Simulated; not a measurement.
# NbRu: scans of the energy surface

Aim: for NbRu, slide the crystal rigidly across a (1 0 0) plane.

Method: DFT PBE, scalar-relativistic, plane waves, PAW.

3 further runs of the same task are left out: 3 set aside as unsound or not needed.

### Step 1. The structure to begin with

Symmetry: Pm-3m, No. 221, cubic system. Conventional cell: a = 3.173 Å, b = 3.173 Å, c = 3.173 Å, α = 90.00°, β = 90.00°, γ = 90.00°. Around Nb (site symmetry m-3m) lie 8 Ru at 2.75 Å. Ru (site symmetry m-3m) is surrounded by 8 Nb at 2.75 Å.

Structure file:

```
CELL_PARAMETERS angstrom
0.00000 -3.17332 0.00000
0.00000 0.00000 -3.17332
9.51995 0.00000 0.00000
ATOMIC_POSITIONS crystal
Nb 0.00000 0.00000 0.33333
Nb 0.00000 0.00000 0.66667
Nb 0.00000 0.00000 0.00000
Ru 0.50000 0.50000 0.16667
Ru 0.50000 0.50000 0.50000
Ru 0.50000 0.50000 0.83333
```

It is built from the cell relaxed beforehand with the same method (15.98 Å³/atom).

### Step 2. The undisturbed cell

File input.yaml:

```yaml
crystal:
  lattice:
    - [0.0, -3.1733168104, 0.0]
    - [0.0, 0.0, -3.1733168104]
    - [9.5199504312, 0.0, 0.0]
  atoms:
    - { symbol: Nb, position: [0.0, 0.0, 0.3333333333] }
    - { symbol: Nb, position: [0.0, 0.0, 0.6666666667] }
    - { symbol: Nb, position: [0.0, 0.0, 0.0] }
    - { symbol: Ru, position: [0.5, 0.5, 0.1666666667] }
    - { symbol: Ru, position: [0.5, 0.5, 0.5] }
    - { symbol: Ru, position: [0.5, 0.5, 0.8333333333] }
basis:
  ecutwfc: 420
kpoints:
  mp_grid: { grid: [19, 19, 7] }
hamiltonian:
  xc: pbe
scf:
  occupations: { method: gaussian, width: 0.15 }
output:
  forces: true
  stress: true
  eigenvalues: true
  write_density: true
  write_potential: true
  elf: true
  volumetric_format: npy
```

Launch:

```bash
$ dft run input.yaml --threads 2 --pin off --max-ram 5120MiB --backend cpu --events-out ev --progress --plain --runs-dir out
```

Standard output (excerpt; [...] marks lines left out):

```text
Warning: RAYON_NUM_THREADS=2 ignored (pool sized by the plan → 2); use --threads N
[...]
Pseudopotentials: kind: paw
Pseudopotential: Nb, paw, valence charge 13, recommended cutoff 420 eV (normal), Nb.paw
Pseudopotential: Ru, paw, valence charge 16, recommended cutoff 420 eV (normal), Ru.paw
Functional definition: PBE
[...]
Crystal: 6 atoms, lattice volume = 95.865 Å³
Basis set: ecut = 420 eV, 1895 PW (Γ), exchange–correlation on 48×48×128 points (8 copies of the dense FFT grid, shifted against one another)
Bands: 53, of which v1, the nominal top of the filled ones, is band 44 counted from 1 (43 counted from 0)
Symmetry: 48 space group operations
Space group: Pm-3m (ITA 221), of the structure as read, at distance tolerance 4.6e-5 Å
k-points: 220 of 2527
[...]
SCF iter   1: F=—  HF=-31293.958708 eV  |F-HF|=—  |Δ(HF+E_count)|=         —  Δρ=3.47e-3  dr2=8.08e-3  ethr=1.77e-3  ⟨swp⟩=4.6  Hψ=35058  notcnv=0
[...]
SCF iter   6: F=-31293.961947 eV  HF=-31293.961947 eV  |F-HF|=7.17e-9  |Δ(HF+E_count)|=   2.17e-8  Δρ=2.93e-6  dr2=1.09e-8  ethr=9.93e-11  ⟨swp⟩=7.3  Hψ=67450  notcnv=0
[...]
SCF converged after 6 iterations
Free energy (F): -31293.961947 eV
[...]
E sigma→0 (E₀):  -31293.904369 eV
Entropy (-TS):   -0.115156 eV (-19.193 meV/atom)
Fermi energy:    20.754752 eV
[...]
--- Forces (eV/Å), atoms counted from 1 ---
  atom   1  Nb     0.00000000     0.00000000     0.00000000
  atom   2  Nb    -0.00000000    -0.00000000    -0.00000000
  atom   3  Nb     0.00000000     0.00000000     0.00000000
  atom   4  Ru     0.00000000     0.00000000    -0.00000000
  atom   5  Ru     0.00000000    -0.00000000     0.00000000
  atom   6  Ru     0.00000000    -0.00000000    -0.00000000
[...]
--- Stress (GPa, compression-positive) ---
        0.089279      -0.000000      -0.000000
       -0.000000       0.095576       0.000000
        0.000000       0.000000       0.095576
  P = ⅓ Tr σ = 0.0935 GPa (0.935 kbar)
--- Band table (eV; the first three rows and the last of 220) ---
[...]
```

Wall time 35 s (2 threads of Arm Neoverse V1, shared host); peak memory 0.9 GiB.

Density in a lattice plane of the grid's cell (edges 3.17 and 9.52 Å, at 0.000 of the third edge), which holds Nb.

Ten even steps from '0' (0.21 e/Å³) to '9' (5.07 e/Å³):
```
86100016
10000000
00000000
00000000
21000001
98100018
99200029
53000003
00000000
00000000
00000000
53000003
99200029
98100018
21000001
00000000
00000000
10000000
86100016
89200029
```
Columns run along the first of these edges and rows up along the second, over one cell in 8 and 20 even steps from the bottom left corner. Atoms in the plane (fractional): Nb at (0.00, 0.33), Nb at (0.00, 0.67), Nb at (0.00, 0.00).

ELF in the same plane.

Ten even steps from ' ' (0.05) to '@' (0.75):
```
@@@@==::==::==@@
--::::==++==::::
::--==++==++==--
..::==========::
##++..--++--..++
**@@**..==..**@@
::@@##..--..##@@
@@%%::::++::::%%
::..::==++==::..
--==++++==++++==
::..::==++==::..
@@%%::::++::::%%
::@@##..--..##@@
**@@**..==..**@@
##++..--++--..++
..::==========::
::--==++==++==--
--::::==++==::::
@@@@==::==::==@@
  %%##..--..##%%
```
Columns run along the first of these edges and rows up along the second, over one cell in 8 and 20 even steps from the bottom left corner. Atoms in the plane (fractional): Nb at (0.00, 0.33), Nb at (0.00, 0.67), Nb at (0.00, 0.00).

Both are smooth fields of the valence electrons: close to the nuclei they are not physical.

The cell is repeated 3 times, 6 atoms in all. The reference gives a free energy of -31293.9619 eV, pressure 0.09 GPa, largest force 0.000 eV/Å and gap on the mesh none (metal).

### Step 3. Changing settings: xc rpbe, ecutwfc left out

Edit input.yaml of step 2 so:

```diff
@@ -12,4 +12,2 @@
     - { symbol: Ru, position: [0.5, 0.5, 0.8333333333] }
-basis:
-  ecutwfc: 420
 kpoints:
@@ -17,3 +15,3 @@
 hamiltonian:
-  xc: pbe
+  xc: rpbe
 scf:
@@ -22,7 +20,3 @@
   forces: true
+  eigenvalues: true
   stress: true
-  eigenvalues: true
-  write_density: true
-  write_potential: true
-  elf: true
-  volumetric_format: npy
```

Launch:

```bash
$ dft run input.yaml --threads 2 --pin off --max-ram 5120MiB --backend cpu --events-out ev --progress --plain --runs-dir out
```

Standard output (excerpt; [...] marks lines left out):

```text
Warning: RAYON_NUM_THREADS=2 ignored (pool sized by the plan → 2); use --threads N
[...]
Pseudopotentials: kind: paw
Pseudopotential: Nb, paw, valence charge 13, recommended cutoff 420 eV (normal), Nb.paw
Pseudopotential: Ru, paw, valence charge 16, recommended cutoff 420 eV (normal), Ru.paw
Functional definition: RPBE
[...]
Crystal: 6 atoms, lattice volume = 95.865 Å³
Basis set: ecut = 420 eV, 1895 PW (Γ), exchange–correlation on 48×48×128 points (8 copies of the dense FFT grid, shifted against one another)
Bands: 53, of which v1, the nominal top of the filled ones, is band 44 counted from 1 (43 counted from 0)
Symmetry: 48 space group operations
Space group: Pm-3m (ITA 221), of the structure as read, at distance tolerance 4.6e-5 Å
k-points: 220 of 2527
[...]
SCF iter   1: F=—  HF=-31336.545155 eV  |F-HF|=—  |Δ(HF+E_count)|=         —  Δρ=5.29e-3  dr2=3.31e-2  ethr=1.77e-3  ⟨swp⟩=4.6  Hψ=34933  notcnv=0
[...]
SCF iter   6: F=-31336.546944 eV  HF=-31336.546944 eV  |F-HF|=8.29e-10  |Δ(HF+E_count)|=   6.01e-9  Δρ=2.75e-6  dr2=3.84e-9  ethr=1.15e-10  ⟨swp⟩=6.5  Hψ=41209  notcnv=0
[...]
SCF converged after 6 iterations
Free energy (F): -31336.546944 eV
[...]
E sigma→0 (E₀):  -31336.489361 eV
Entropy (-TS):   -0.115166 eV (-19.194 meV/atom)
Fermi energy:    20.837964 eV
[...]
--- Forces (eV/Å), atoms counted from 1 ---
  atom   1  Nb     0.00000000     0.00000000     0.00000000
  atom   2  Nb    -0.00000000    -0.00000000     0.00000000
  atom   3  Nb     0.00000000     0.00000000     0.00000000
  atom   4  Ru     0.00000000     0.00000000     0.00000000
  atom   5  Ru     0.00000000     0.00000000     0.00000000
  atom   6  Ru     0.00000000     0.00000000     0.00000000
[...]
--- Stress (GPa, compression-positive) ---
        3.573959      -0.000000       0.000000
       -0.000000       3.580065       0.000000
        0.000000      -0.000000       3.580065
  P = ⅓ Tr σ = 3.5780 GPa (35.780 kbar)
--- Band table (eV; the first three rows and the last of 220) ---
[...]
```

It took 21 s on 2 threads of Arm Neoverse V1, shared host; peak memory 0.92 GiB.

```tsv
run	ending	energy change	pressure (GPa)	gap (eV)	force (eV/Å)	cycles	time
step 2	converged	-	0.1	0.00	0.00	6	35 s
variant	converged	not comparable	3.6	0.00	0.00	6	21 s
```

After a change of functional the difference of the totals has no physical meaning; the pressure goes from 0.1 to 3.6 GPa. At this fixed cell a higher pressure means that this functional prefers a larger volume than the reference.

### Step 4. Next: a stacking-fault curve

The cut lies on the cell's a–b face, a (1 0 0) plane of area 10.07 Å², between layers 1.59 Å apart (Nb below, Ru above); the cell is 9.5 Å thick. Vector c is tilted by f times 1·a + 0·b (length 3.173 Å) with the atoms' Cartesian places fixed: one unrelaxed fault per cell.

### Step 5. Point f = 0.200

File input.yaml:

```yaml
crystal:
  lattice:
    - [0.0, -3.1733168104, 0.0]
    - [0.0, 0.0, -3.1733168104]
    - [9.5199504312, -0.6346633621, 0.0]
  atoms:
    - { symbol: Nb, position: [-0.0499966667, 0.0, 0.2499833333] }
    - { symbol: Nb, position: [-0.1166633333, 0.0, 0.5833166667] }
    - { symbol: Nb, position: [-0.18333, 0.0, 0.91665] }
    - { symbol: Ru, position: [0.4833366667, 0.5, 0.0833166667] }
    - { symbol: Ru, position: [0.41667, 0.5, 0.41665] }
    - { symbol: Ru, position: [0.3500033333, 0.5, 0.7499833333] }
basis:
  ecutwfc: 420
kpoints:
  mp_grid: { grid: [19, 19, 7] }
hamiltonian:
  xc: pbe
scf:
  occupations: { method: gaussian, width: 0.15 }
output:
  forces: true
  stress: true
  eigenvalues: true
```

Launch:

```bash
$ dft run input.yaml --threads 2 --pin off --max-ram 5120MiB --backend cpu --events-out ev --progress --plain --runs-dir out
```

Standard output (excerpt; [...] marks lines left out):

```text
Warning: RAYON_NUM_THREADS=2 ignored (pool sized by the plan → 2); use --threads N
[...]
Pseudopotentials: kind: paw
Pseudopotential: Nb, paw, valence charge 13, recommended cutoff 420 eV (normal), Nb.paw
Pseudopotential: Ru, paw, valence charge 16, recommended cutoff 420 eV (normal), Ru.paw
Functional definition: PBE
[...]
Crystal: 6 atoms, lattice volume = 95.865 Å³
Basis set: ecut = 420 eV, 1895 PW (Γ), exchange–correlation on 48×48×128 points (8 copies of the dense FFT grid, shifted against one another)
Bands: 53, of which v1, the nominal top of the filled ones, is band 44 counted from 1 (43 counted from 0)
Symmetry: 2 space group operations
Space group: Pm (ITA 6), of the structure as read, at distance tolerance 4.6e-5 Å
k-points: 670 of 2527 (time reversal used)
[...]
SCF iter   1: F=—  HF=-31293.558930 eV  |F-HF|=—  |Δ(HF+E_count)|=         —  Δρ=8.48e-3  dr2=4.47e-1  ethr=1.77e-3  ⟨swp⟩=4.5  Hψ=106289  notcnv=0
[...]
SCF iter   7: F=-31293.545299 eV  HF=-31293.545299 eV  |F-HF|=9.98e-9  |Δ(HF+E_count)|=   1.09e-8  Δρ=3.42e-6  dr2=1.54e-8  ethr=1.15e-10  ⟨swp⟩=7.8  Hψ=126615  notcnv=0
[...]
SCF converged after 7 iterations
Free energy (F): -31293.545299 eV
[...]
E sigma→0 (E₀):  -31293.500006 eV
Entropy (-TS):   -0.090586 eV (-15.098 meV/atom)
Fermi energy:    20.678185 eV
[...]
--- Forces (eV/Å), atoms counted from 1 ---
  atom   1  Nb     0.00265326     0.36680428     0.00000000
  atom   2  Nb    -0.07851649     0.01226435     0.00000000
  atom   3  Nb    -0.53703045    -1.41826458     0.00000000
  atom   4  Ru     0.99670775     0.95635258     0.00000000
  atom   5  Ru     0.19523373     0.02652450     0.00000000
  atom   6  Ru    -0.57904218     0.05630763     0.00000000
[...]
--- Stress (GPa, compression-positive) ---
        6.921246       5.111917      -0.000000
        5.111917       0.654449       0.000000
       -0.000000       0.000000       3.259379
  P = ⅓ Tr σ = 3.6117 GPa (36.117 kbar)
--- Band table (eV; the first three rows and the last of 670) ---
[...]
```

Wall time 2.2 min (2 threads of Arm Neoverse V1, shared host); peak memory 2.2 GiB.

### Step 6. f = 0.400

File input.yaml:

```yaml
crystal:
  lattice:
    - [0.0, -3.1733168104, 0.0]
    - [0.0, 0.0, -3.1733168104]
    - [9.5199504312, -1.2693267242, 0.0]
  atoms:
    - { symbol: Nb, position: [-0.0999933333, 0.0, 0.2499833333] }
    - { symbol: Nb, position: [-0.2333266667, 0.0, 0.5833166667] }
    - { symbol: Nb, position: [-0.36666, 0.0, 0.91665] }
    - { symbol: Ru, position: [0.4666733333, 0.5, 0.0833166667] }
    - { symbol: Ru, position: [0.33334, 0.5, 0.41665] }
    - { symbol: Ru, position: [0.2000066667, 0.5, 0.7499833333] }
basis:
  ecutwfc: 420
kpoints:
  mp_grid: { grid: [19, 19, 7] }
hamiltonian:
  xc: pbe
scf:
  occupations: { method: gaussian, width: 0.15 }
output:
  forces: true
  stress: true
  eigenvalues: true
```

Launch:

```bash
$ dft run input.yaml --threads 2 --pin off --max-ram 5120MiB --backend cpu --events-out ev --progress --plain --runs-dir out
```

Standard output (excerpt; [...] marks lines left out):

```text
Warning: RAYON_NUM_THREADS=2 ignored (pool sized by the plan → 2); use --threads N
[...]
Pseudopotentials: kind: paw
Pseudopotential: Nb, paw, valence charge 13, recommended cutoff 420 eV (normal), Nb.paw
Pseudopotential: Ru, paw, valence charge 16, recommended cutoff 420 eV (normal), Ru.paw
Functional definition: PBE
[...]
Crystal: 6 atoms, lattice volume = 95.865 Å³
Basis set: ecut = 420 eV, 1879 PW (Γ), exchange–correlation on 48×48×144 points (8 copies of the dense FFT grid, shifted against one another)
Bands: 53, of which v1, the nominal top of the filled ones, is band 44 counted from 1 (43 counted from 0)
Symmetry: 2 space group operations
Space group: Pm (ITA 6), of the structure as read, at distance tolerance 4.6e-5 Å
k-points: 670 of 2527 (time reversal used)
[...]
SCF iter   1: F=—  HF=-31292.526022 eV  |F-HF|=—  |Δ(HF+E_count)|=         —  Δρ=1.24e-2  dr2=1.18e0  ethr=1.77e-3  ⟨swp⟩=4.5  Hψ=108108  notcnv=0
[...]
SCF iter   7: F=-31292.482319 eV  HF=-31292.482319 eV  |F-HF|=2.38e-8  |Δ(HF+E_count)|=   5.53e-8  Δρ=5.55e-6  dr2=4.04e-8  ethr=1.15e-10  ⟨swp⟩=8.3  Hψ=143573  notcnv=0
[...]
SCF converged after 7 iterations
Free energy (F): -31292.482319 eV
[...]
E sigma→0 (E₀):  -31292.443450 eV
Entropy (-TS):   -0.077736 eV (-12.956 meV/atom)
Fermi energy:    20.630143 eV
[...]
--- Forces (eV/Å), atoms counted from 1 ---
  atom   1  Nb     0.04006412     0.23313929     0.00000000
  atom   2  Nb    -0.08046023     0.01766192     0.00000000
  atom   3  Nb    -3.18657980    -1.38264372     0.00000000
  atom   4  Ru     4.18162792     1.08047715     0.00000000
  atom   5  Ru     0.37885846     0.04075177     0.00000000
  atom   6  Ru    -1.33350529     0.01059606     0.00000000
[...]
--- Stress (GPa, compression-positive) ---
       19.438173       4.544793      -0.000000
        4.544793      -0.108829       0.000000
       -0.000000       0.000000      10.259731
  P = ⅓ Tr σ = 9.8630 GPa (98.630 kbar)
--- Band table (eV; the first three rows and the last of 670) ---
[...]
```

Wall time 2.3 min (2 threads of Arm Neoverse V1, shared host); peak memory 2.2 GiB.

### Step 7. At f = 0.100

File input.yaml:

```yaml
crystal:
  lattice:
    - [0.0, -3.1733168104, 0.0]
    - [0.0, 0.0, -3.1733168104]
    - [9.5199504312, -0.317331681, 0.0]
  atoms:
    - { symbol: Nb, position: [-0.0249983333, 0.0, 0.2499833333] }
    - { symbol: Nb, position: [-0.0583316667, 0.0, 0.5833166667] }
    - { symbol: Nb, position: [-0.091665, 0.0, 0.91665] }
    - { symbol: Ru, position: [0.4916683333, 0.5, 0.0833166667] }
    - { symbol: Ru, position: [0.458335, 0.5, 0.41665] }
    - { symbol: Ru, position: [0.4250016667, 0.5, 0.7499833333] }
basis:
  ecutwfc: 420
kpoints:
  mp_grid: { grid: [19, 19, 7] }
hamiltonian:
  xc: pbe
scf:
  occupations: { method: gaussian, width: 0.15 }
output:
  forces: true
  stress: true
  eigenvalues: true
```

Launch:

```bash
$ dft run input.yaml --threads 2 --pin off --max-ram 5120MiB --backend cpu --events-out ev --progress --plain --runs-dir out
```

Standard output (excerpt; [...] marks lines left out):

```text
Warning: RAYON_NUM_THREADS=2 ignored (pool sized by the plan → 2); use --threads N
[...]
Pseudopotentials: kind: paw
Pseudopotential: Nb, paw, valence charge 13, recommended cutoff 420 eV (normal), Nb.paw
Pseudopotential: Ru, paw, valence charge 16, recommended cutoff 420 eV (normal), Ru.paw
Functional definition: PBE
[...]
Crystal: 6 atoms, lattice volume = 95.865 Å³
Basis set: ecut = 420 eV, 1875 PW (Γ), exchange–correlation on 48×48×128 points (8 copies of the dense FFT grid, shifted against one another)
Bands: 53, of which v1, the nominal top of the filled ones, is band 44 counted from 1 (43 counted from 0)
Symmetry: 2 space group operations
Space group: Pm (ITA 6), of the structure as read, at distance tolerance 4.6e-5 Å
k-points: 670 of 2527 (time reversal used)
[...]
SCF iter   1: F=—  HF=-31293.864652 eV  |F-HF|=—  |Δ(HF+E_count)|=         —  Δρ=4.72e-3  dr2=6.12e-2  ethr=1.77e-3  ⟨swp⟩=4.5  Hψ=105815  notcnv=0
[...]
SCF iter   6: F=-31293.866070 eV  HF=-31293.866070 eV  |F-HF|=5.01e-8  |Δ(HF+E_count)|=   4.30e-8  Δρ=8.65e-6  dr2=6.71e-8  ethr=1.15e-10  ⟨swp⟩=5.9  Hψ=143992  notcnv=0
[...]
SCF converged after 6 iterations
Free energy (F): -31293.866070 eV
[...]
E sigma→0 (E₀):  -31293.812206 eV
Entropy (-TS):   -0.107727 eV (-17.954 meV/atom)
Fermi energy:    20.728515 eV
[...]
--- Forces (eV/Å), atoms counted from 1 ---
  atom   1  Nb     0.00722730     0.21216422     0.00000000
  atom   2  Nb    -0.03375267     0.02336881     0.00000000
  atom   3  Nb    -0.05380335    -0.68778454     0.00000000
  atom   4  Ru     0.20107099     0.38801039     0.00000000
  atom   5  Ru     0.05944170    -0.01641578     0.00000000
  atom   6  Ru    -0.18018300     0.08065190     0.00000000
[...]
--- Stress (GPa, compression-positive) ---
        2.188837       2.426325       0.000000
        2.426325       0.094476       0.000000
        0.000000       0.000000       0.820696
  P = ⅓ Tr σ = 1.0347 GPa (10.347 kbar)
--- Band table (eV; the first three rows and the last of 670) ---
[...]
```

Run time: 2.1 min. Hardware: 2 threads of Arm Neoverse V1, shared host; peak memory 2.2 GiB.

### Step 8. All points together

All points in order; energies are free energies above the reference cell:

```tsv
f	γ (mJ/m²)	shear traction (GPa)
0.000	0	0.0
0.100	153	10.0
0.200	663	22.1
0.400	2354	21.8
```

Not run, since symmetry makes them alike: 0.600 repeats 0.400, 0.800 repeats 0.200. Energy, pressure and gap are the same there.

### Step 9. Setting up sliding across a plane

The cut lies on the cell's a–b face, a (1 0 0) plane of area 10.07 Å², between layers 1.59 Å apart (Nb below, Ru above); the cell is 9.5 Å thick. Vector c is tilted by f times 1·a − 1·b (length 4.488 Å) with the atoms' Cartesian places fixed: one unrelaxed fault per cell.

### Step 10. At f = 0.167

File input.yaml:

```yaml
crystal:
  lattice:
    - [0.0, -3.1733168104, 0.0]
    - [0.0, 0.0, -3.1733168104]
    - [9.5199504312, -0.5289919123, 0.5289919123]
  atoms:
    - { symbol: Nb, position: [-0.0416722217, 0.0416722217, 0.2499833333] }
    - { symbol: Nb, position: [-0.0972388883, 0.0972388883, 0.5833166667] }
    - { symbol: Nb, position: [-0.152805555, 0.152805555, 0.91665] }
    - { symbol: Ru, position: [0.4861111117, 0.5138888883, 0.0833166667] }
    - { symbol: Ru, position: [0.430544445, 0.569455555, 0.41665] }
    - { symbol: Ru, position: [0.3749777783, 0.6250222217, 0.7499833333] }
basis:
  ecutwfc: 420
kpoints:
  mp_grid: { grid: [19, 19, 7] }
hamiltonian:
  xc: pbe
scf:
  occupations: { method: gaussian, width: 0.15 }
output:
  forces: true
  stress: true
  eigenvalues: true
```

Launch:

```bash
$ dft run input.yaml --threads 2 --pin off --max-ram 5120MiB --backend cpu --events-out ev --progress --plain --runs-dir out
```

Standard output (excerpt; [...] marks lines left out):

```text
Warning: RAYON_NUM_THREADS=2 ignored (pool sized by the plan → 2); use --threads N
[...]
Pseudopotentials: kind: paw
Pseudopotential: Nb, paw, valence charge 13, recommended cutoff 420 eV (normal), Nb.paw
Pseudopotential: Ru, paw, valence charge 16, recommended cutoff 420 eV (normal), Ru.paw
Functional definition: PBE
[...]
Crystal: 6 atoms, lattice volume = 95.865 Å³
Basis set: ecut = 420 eV, 1889 PW (Γ), exchange–correlation on 48×48×128 points (8 copies of the dense FFT grid, shifted against one another)
Bands: 53, of which v1, the nominal top of the filled ones, is band 44 counted from 1 (43 counted from 0)
Symmetry: 2 space group operations
Space group: Cm (ITA 8), of the structure as read, at distance tolerance 4.6e-5 Å
k-points: 670 of 2527 (time reversal used)
[...]
SCF iter   1: F=—  HF=-31293.060967 eV  |F-HF|=—  |Δ(HF+E_count)|=         —  Δρ=7.95e-3  dr2=2.86e-1  ethr=1.77e-3  ⟨swp⟩=4.6  Hψ=107413  notcnv=0
[...]
SCF iter   7: F=-31293.051523 eV  HF=-31293.051523 eV  |F-HF|=6.25e-9  |Δ(HF+E_count)|=   6.51e-9  Δρ=2.97e-6  dr2=1.09e-8  ethr=1.15e-10  ⟨swp⟩=7.9  Hψ=136199  notcnv=0
[...]
SCF converged after 7 iterations
Free energy (F): -31293.051523 eV
[...]
E sigma→0 (E₀):  -31293.007118 eV
Entropy (-TS):   -0.088809 eV (-14.802 meV/atom)
Fermi energy:    20.669873 eV
[...]
--- Forces (eV/Å), atoms counted from 1 ---
  atom   1  Nb     0.12780871     0.13984777    -0.13984777
  atom   2  Nb    -0.10451475     0.07839387    -0.07839387
  atom   3  Nb    -2.06930888    -2.20809687     2.20809687
  atom   4  Ru     2.38235406     2.02277205    -2.02277205
  atom   5  Ru     0.25090539     0.04406381    -0.04406381
  atom   6  Ru    -0.58724449    -0.07698549     0.07698549
[...]
--- Stress (GPa, compression-positive) ---
       12.344473       6.545289      -6.545289
        6.545288       3.175914      -2.487540
       -6.545288      -2.487540       3.175914
  P = ⅓ Tr σ = 6.2321 GPa (62.321 kbar)
--- Band table (eV; the first three rows and the last of 670) ---
[...]
```

It took 2.3 min on 2 threads of Arm Neoverse V1, shared host; peak memory 2.1 GiB.

(Continued in part 2 of 2.)
